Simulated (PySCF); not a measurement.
# CF3C(O)NH2: NMR shifts in gas and solvents

Aim: compute the NMR shifts of CF3C(O)NH2 (`NC(=O)C(F)(F)F`), and see what a dielectric continuum does where one was used.

Programs: PySCF 2.14.0, with density-fitted response routines of our own. Each step states its level of theory. These are calculated values for one molecule, in the gas phase or a continuum, unless marked as measured. Atoms are numbered from 0 throughout.

**Measured values to compare with.**

From G. Saielli, R. Bini, A. Bagno, Computational 19F NMR. 2. Organic compounds, RSC Adv. 2014, ESI (exp. from Berger-Braun-Kalinowski 1994 and Everett 1995): 19F shift of F4, F5, F6 against CFCl3 (phase not stated) -76.8 ppm.

How close the calculation comes is told below.

## Step 1: Starting geometry

9 atoms, charge 0, multiplicity 1; geometry from: GFN2-xTB. The atoms were then displaced at random by about 0.01 Å, so the start is not that level's minimum.

Bonds of the start (Å): N0–C1 1.37, C1–O2 1.20, C1–C3 1.52, C3–F4 1.34, C3–F5 1.35, C3–F6 1.35, N0–H7 1.01, N0–H8 0.98.

## Step 2: Optimising the geometry at PBE0-D3(BJ)/def2-TZVP

What the job is given:

```
{"job": {"xc": "PBE0", "basis": "def2-TZVP", "d3": "d3bj", "grid": 2, "shake": 0.01, "kind": "geom"}, "charge": 0, "multiplicity": 1}
N      1.284740    -0.477560    -0.162570
C      0.413790     0.575820    -0.032540
O      0.687180     1.741490    -0.020260
C     -1.019790     0.088900     0.118450
F     -1.936800     1.068490     0.086510
F     -1.217190    -0.577570     1.275250
F     -1.368150    -0.780000    -0.857870
H      2.263510    -0.253780    -0.275220
H      0.950510    -1.402950    -0.165480
```

On the command line:

```console
$ OMP_NUM_THREADS=1 python probes_run.py task.json out
```

This one command runs all jobs of the session in turn.

The log of the run:

```text
step   0  E = -506.65233881  max force = 0.049304
step   1  E = -506.65365353  max force = 0.022252
step   2  E = -506.65532469  max force = 0.007904
step   3  E = -506.65541571  max force = 0.013868
step   4  E = -506.65601297  max force = 0.003041
step   5  E = -506.65607831  max force = 0.000598
step   6  E = -506.65611001  max force = 0.000584
step   7  E = -506.65626331  max force = 0.002920
step   8  E = -506.65642596  max force = 0.004515
step   9  E = -506.65662226  max force = 0.004959
step  10  E = -506.65663291  max force = 0.003051
step  11  E = -506.65680567  max force = 0.001391
step  12  E = -506.65681094  max force = 0.000331
optimisation converged
```

Wall time 7.4 min (1 thread of Arm Neoverse N1, shared host); peak memory 0.93 GiB.

The steps of the relaxation:

```csv
step,energy from step 0 (eV),largest force component (eV/Å)
0,0.0000,2.5353
1,-0.0358,1.1442
2,-0.0812,0.4064
3,-0.0837,0.7131
4,-0.1000,0.1564
5,-0.1018,0.0308
6,-0.1026,0.0300
7,-0.1068,0.1502
8,-0.1112,0.2322
9,-0.1166,0.2550
10,-0.1168,0.1569
11,-0.1215,0.0715
12,-0.1217,0.0170
```

Distances of close pairs at the start and the end, largest changes first:

```csv
bond,before (Å),after (Å),change (Å)
N0–C1,1.373,1.344,-0.029
C1–C3,1.522,1.548,+0.027
N0–H8,0.984,1.004,+0.020
C3–F5,1.350,1.330,-0.019
C3–F4,1.342,1.323,-0.019
C3–F6,1.353,1.345,-0.007
C1–O2,1.197,1.203,+0.006
N0–H7,1.010,1.006,-0.005
```

The next job starts from the end point, and lists it.

```csv
at the end point,value
point group (found at 0.08 Å tolerance),C1
"rotational constants (GHz, main isotopes)","3.813, 2.509, 2.056"
dipole moment (D),3.98
```

## Step 3: NMR shieldings: PBE0/pcSseg-2

What the job is given:

```
{"job": {"kind": "nmr", "xc": "PBE0", "basis": "pcSseg-2"}, "charge": 0, "multiplicity": 1}
N      1.176199    -0.730435    -0.040206
C      0.515739     0.434943     0.065960
O      1.007580     1.520567     0.230835
C     -1.024946     0.299045    -0.007785
F     -1.526404     1.174788    -0.863991
F     -1.558433     0.523968     1.189967
F     -1.409230    -0.929319    -0.399002
H      2.180417    -0.715191     0.008665
H      0.698608    -1.595689    -0.214618
```

With the program's defaults for keys left out, this is: GIAO PBE0/pcSseg-2 NMR shielding, non-relativistic, gas phase.

The log of the run:

```text
coarse grid: 8824 points
cycle   1  E = -506.3946758821  dE =  1.403e+00  |g| = 1.212e+00  |ddm| = 2.140e+00
cycle   2  E = -505.5479739974  dE =  8.467e-01  |g| = 2.472e+00  |ddm| = 2.005e+00
cycle   3  E = -506.6298298785  dE = -1.082e+00  |g| = 3.512e-01  |ddm| = 1.591e+00
cycle   4  E = -506.6491992712  dE = -1.937e-02  |g| = 1.366e-01  |ddm| = 2.325e-01
cycle   5  E = -506.6523136781  dE = -3.114e-03  |g| = 2.216e-02  |ddm| = 7.735e-02
cycle   6  E = -506.6524095303  dE = -9.585e-05  |g| = 7.922e-03  |ddm| = 1.888e-02
cycle   7  E = -506.6524217634  dE = -1.223e-05  |g| = 1.986e-03  |ddm| = 4.665e-03
cycle   8  E = -506.6524224148  dE = -6.514e-07  |g| = 6.209e-04  |ddm| = 1.481e-03
final grid: 90176 points
cycle   9  E = -506.6485319270  dE = -8.363e-05  |g| = 1.002e-02  |ddm| = 3.130e-02
cycle  10  E = -506.6484782029  dE =  5.372e-05  |g| = 1.979e-02  |ddm| = 1.381e-02
cycle  11  E = -506.6485498268  dE = -7.162e-05  |g| = 1.697e-03  |ddm| = 1.015e-02
cycle  12  E = -506.6485503256  dE = -4.988e-07  |g| = 3.802e-04  |ddm| = 1.152e-03
cycle  13  E = -506.6485503448  dE = -1.920e-08  |g| = 1.228e-04  |ddm| = 1.866e-04
cycle  14  E = -506.6485503470  dE = -2.188e-09  |g| = 2.207e-05  |ddm| = 6.893e-05
cycle  15  E = -506.6485503471  dE = -8.129e-11  |g| = 7.926e-06  |ddm| = 1.609e-05
converged SCF energy = -506.6485503471

GIAO shielding tensors (ppm)
atom      isotropic    diamagn.    paramagn.     s11        s22        s33       span
  0 N      154.924     319.765    -164.840     56.102    178.140    230.531    174.429
  1 C       18.791     251.778    -232.987    -81.857     52.736     85.494    167.351
  2 O      -71.594     394.155    -465.749   -339.437   -221.944    346.599    686.036
  3 C       58.509     240.842    -182.333     42.878     58.395     74.254     31.376
  4 F      262.463     466.574    -204.111    188.072    259.942    339.374    151.302
  5 F      256.448     467.502    -211.054    179.133    248.982    341.229    162.096
  6 F      266.671     471.098    -204.427    185.568    260.361    354.085    168.517
  7 H       26.603      30.124      -3.522     22.633     22.833     34.343     11.710
  8 H       25.540      31.851      -6.311     20.048     26.577     29.994      9.946
```

Run time: 59 s. Hardware: 1 thread of Arm Neoverse N1, shared host; peak memory 0.99 GiB.

The references, computed at this level on geometries of the same kind, shield at (ppm): 1H TMS 31.52, 13C TMS 186.0, 19F CFCl3 174.3, 15N NH3 263.8, 17O H2O 329.5. Their shielding less the atom's gives the shift. The references are single molecules in the gas phase, so shifts against H2O, NH3, PH3, H3PO4 or CFCl3 are not on the usual liquid scales and can be off by tens of ppm. Atoms listed in one row are averaged.

```csv
atoms,environment,σ (ppm),δ (ppm),measured
C1,amide carbonyl carbon,18.8,167.2,–
C3,CF3 carbon,58.5,127.5,–
H8,hydrogen on an amide-type nitrogen,25.54,5.98,–
H7,hydrogen on an amide-type nitrogen,26.60,4.92,–
N0,amide-type nitrogen,154.9,108.9,–
O2,amide-type carbonyl oxygen,-71.6,401.1,–
"F4, F5, F6",fluorine of a CF3 group,261.9,-87.6,-76.8
```

Sources of the measured values: G. Saielli, R. Bini, A. Bagno, Computational 19F NMR. 2. Organic compounds, RSC Adv. 2014, ESI (exp. from Berger-Braun-Kalinowski 1994 and Everett 1995), against CFCl3.

Charges from the same density, by scheme (e):

```csv
atoms,Mulliken,IAO,Hirshfeld,ESP fit
N0,-0.29,-0.51,-0.17,-0.86
C1,0.30,0.41,0.15,0.61
O2,-0.40,-0.46,-0.27,-0.50
C3,0.71,0.78,0.25,0.40
"F4, F5, F6",-0.23,-0.27,-0.08,-0.16
```

Mayer bond orders: N0–C1 1.26, C1–O2 1.97, C1–C3 0.92, C3–F4 1.06, C3–F5 1.05, C3–F6 0.99.

## Step 4: Shielding tensors: KT3/pcSseg-2

Same as in step 3 but for these lines:

```diff
@@ -1,2 +1,2 @@
-{"job": {"kind": "nmr", "xc": "PBE0", "basis": "pcSseg-2"}, "charge": 0, "multiplicity": 1}
+{"job": {"kind": "nmr", "xc": "KT3", "basis": "pcSseg-2", "pop": false}, "charge": 0, "multiplicity": 1}
 N      1.176199    -0.730435    -0.040206
```

Level: GIAO KT3/pcSseg-2 NMR shielding, non-relativistic, gas phase.

The log of the run:

```text
coarse grid: 8824 points
cycle   1  E = -513.3145815730  dE =  1.388e+00  |g| = 1.447e+00  |ddm| = 2.118e+00
cycle   2  E = -510.9998177956  dE =  2.315e+00  |g| = 3.572e+00  |ddm| = 3.839e+00
cycle   3  E = -513.5378378929  dE = -2.538e+00  |g| = 7.785e-01  |ddm| = 3.598e+00
cycle   4  E = -513.6492520832  dE = -1.114e-01  |g| = 2.743e-01  |ddm| = 6.101e-01
cycle   5  E = -513.6621608934  dE = -1.291e-02  |g| = 8.142e-02  |ddm| = 1.804e-01
cycle   6  E = -513.6634046737  dE = -1.244e-03  |g| = 2.890e-02  |ddm| = 6.971e-02
cycle   7  E = -513.6635833439  dE = -1.787e-04  |g| = 9.170e-03  |ddm| = 1.790e-02
cycle   8  E = -513.6635992264  dE = -1.588e-05  |g| = 1.547e-03  |ddm| = 7.571e-03
cycle   9  E = -513.6635996506  dE = -4.242e-07  |g| = 5.245e-04  |ddm| = 1.393e-03
final grid: 90176 points
cycle  10  E = -513.6656175919  dE = -4.673e-04  |g| = 3.316e-02  |ddm| = 1.197e-01
cycle  11  E = -513.6652456574  dE =  3.719e-04  |g| = 5.833e-02  |ddm| = 4.070e-02
cycle  12  E = -513.6657462260  dE = -5.006e-04  |g| = 1.055e-02  |ddm| = 3.208e-02
cycle  13  E = -513.6657690235  dE = -2.280e-05  |g| = 1.721e-03  |ddm| = 7.031e-03
cycle  14  E = -513.6657694776  dE = -4.541e-07  |g| = 6.070e-04  |ddm| = 1.195e-03
cycle  15  E = -513.6657695474  dE = -6.981e-08  |g| = 2.097e-04  |ddm| = 5.122e-04
cycle  16  E = -513.6657695555  dE = -8.141e-09  |g| = 4.601e-05  |ddm| = 1.193e-04
cycle  17  E = -513.6657695560  dE = -4.886e-10  |g| = 7.520e-06  |ddm| = 3.938e-05
converged SCF energy = -513.6657695560

GIAO shielding tensors (ppm)
atom      isotropic    diamagn.    paramagn.     s11        s22        s33       span
  0 N      155.403     318.075    -162.672     66.691    173.012    226.506    159.815
  1 C       28.697     252.636    -223.939    -63.315     66.084     83.321    146.636
  2 O      -42.819     394.327    -437.146   -274.003   -182.077    327.622    601.625
  3 C       57.356     242.977    -185.621     40.086     58.743     73.238     33.152
  4 F      251.117     468.420    -217.303    179.271    244.304    329.776    150.505
  5 F      244.765     469.658    -224.893    170.060    232.378    331.856    161.797
  6 F      256.265     473.276    -217.010    176.659    243.387    348.750    172.091
  7 H       26.841      30.105      -3.264     22.711     23.577     34.235     11.524
  8 H       25.680      32.031      -6.351     20.122     26.541     30.378     10.257
```

It took 71 s on 1 thread of Arm Neoverse N1, shared host; peak memory 0.82 GiB.

In short: δ C1 154.5, C3 125.9, N0 105.6, O2 368.1, H8 5.95, H7 4.79 ppm.

## Step 5: Shielding tensors: wB97X-D/pcSseg-2

Same as in step 4 but for these lines:

```diff
@@ -1,2 +1,2 @@
-{"job": {"kind": "nmr", "xc": "KT3", "basis": "pcSseg-2", "pop": false}, "charge": 0, "multiplicity": 1}
+{"job": {"kind": "nmr", "xc": "wB97X-D", "basis": "pcSseg-2", "pop": false}, "charge": 0, "multiplicity": 1}
 N      1.176199    -0.730435    -0.040206
```

Method: GIAO wB97X-D/pcSseg-2 NMR shielding, non-relativistic, gas phase.

The log of the run:

```text
coarse grid: 8824 points
cycle   1  E = -506.6932374297  dE =  1.511e+00  |g| = 1.326e+00  |ddm| = 2.120e+00
cycle   2  E = -506.3328822796  dE =  3.604e-01  |g| = 2.029e+00  |ddm| = 1.582e+00
cycle   3  E = -507.0025500407  dE = -6.697e-01  |g| = 2.027e-01  |ddm| = 1.033e+00
cycle   4  E = -507.0082572484  dE = -5.707e-03  |g| = 9.788e-02  |ddm| = 1.257e-01
cycle   5  E = -507.0098044877  dE = -1.547e-03  |g| = 1.141e-02  |ddm| = 5.095e-02
cycle   6  E = -507.0098364881  dE = -3.200e-05  |g| = 4.271e-03  |ddm| = 1.094e-02
cycle   7  E = -507.0098417044  dE = -5.216e-06  |g| = 1.208e-03  |ddm| = 4.983e-03
final grid: 90176 points
cycle   8  E = -507.0069016528  dE = -2.056e-04  |g| = 1.283e-02  |ddm| = 4.359e-02
cycle   9  E = -507.0069026064  dE = -9.536e-07  |g| = 1.304e-02  |ddm| = 9.949e-03
cycle  10  E = -507.0069262075  dE = -2.360e-05  |g| = 1.104e-03  |ddm| = 4.817e-03
cycle  11  E = -507.0069263730  dE = -1.655e-07  |g| = 7.870e-04  |ddm| = 8.405e-04
cycle  12  E = -507.0069264755  dE = -1.026e-07  |g| = 1.846e-04  |ddm| = 5.329e-04
cycle  13  E = -507.0069264832  dE = -7.654e-09  |g| = 4.958e-05  |ddm| = 1.342e-04
cycle  14  E = -507.0069264840  dE = -8.378e-10  |g| = 2.068e-05  |ddm| = 7.788e-05
converged SCF energy = -507.0069264840

GIAO shielding tensors (ppm)
atom      isotropic    diamagn.    paramagn.     s11        s22        s33       span
  0 N      155.223     319.017    -163.794     55.586    178.100    231.983    176.396
  1 C       16.821     251.410    -234.589    -85.133     50.596     85.001    170.134
  2 O      -72.942     393.402    -466.344   -344.056   -224.266    349.497    693.553
  3 C       58.310     240.782    -182.472     42.972     57.963     73.996     31.025
  4 F      265.936     466.325    -200.389    191.280    264.009    342.519    151.239
  5 F      260.136     467.094    -206.958    182.551    253.468    344.388    161.837
  6 F      270.067     470.764    -200.696    188.829    264.766    356.607    167.779
  7 H       26.699      30.201      -3.502     22.786     22.850     34.463     11.677
  8 H       25.679      31.755      -6.075     20.244     26.769     30.025      9.781
```

Wall time 67 s (1 thread of Arm Neoverse N1, shared host); peak memory 1.1 GiB.

This run: δ C1 169.5, C3 128.0, N0 106.9, O2 401.2, H8 5.96, H7 4.93 ppm.

[end of part 1 of 2]
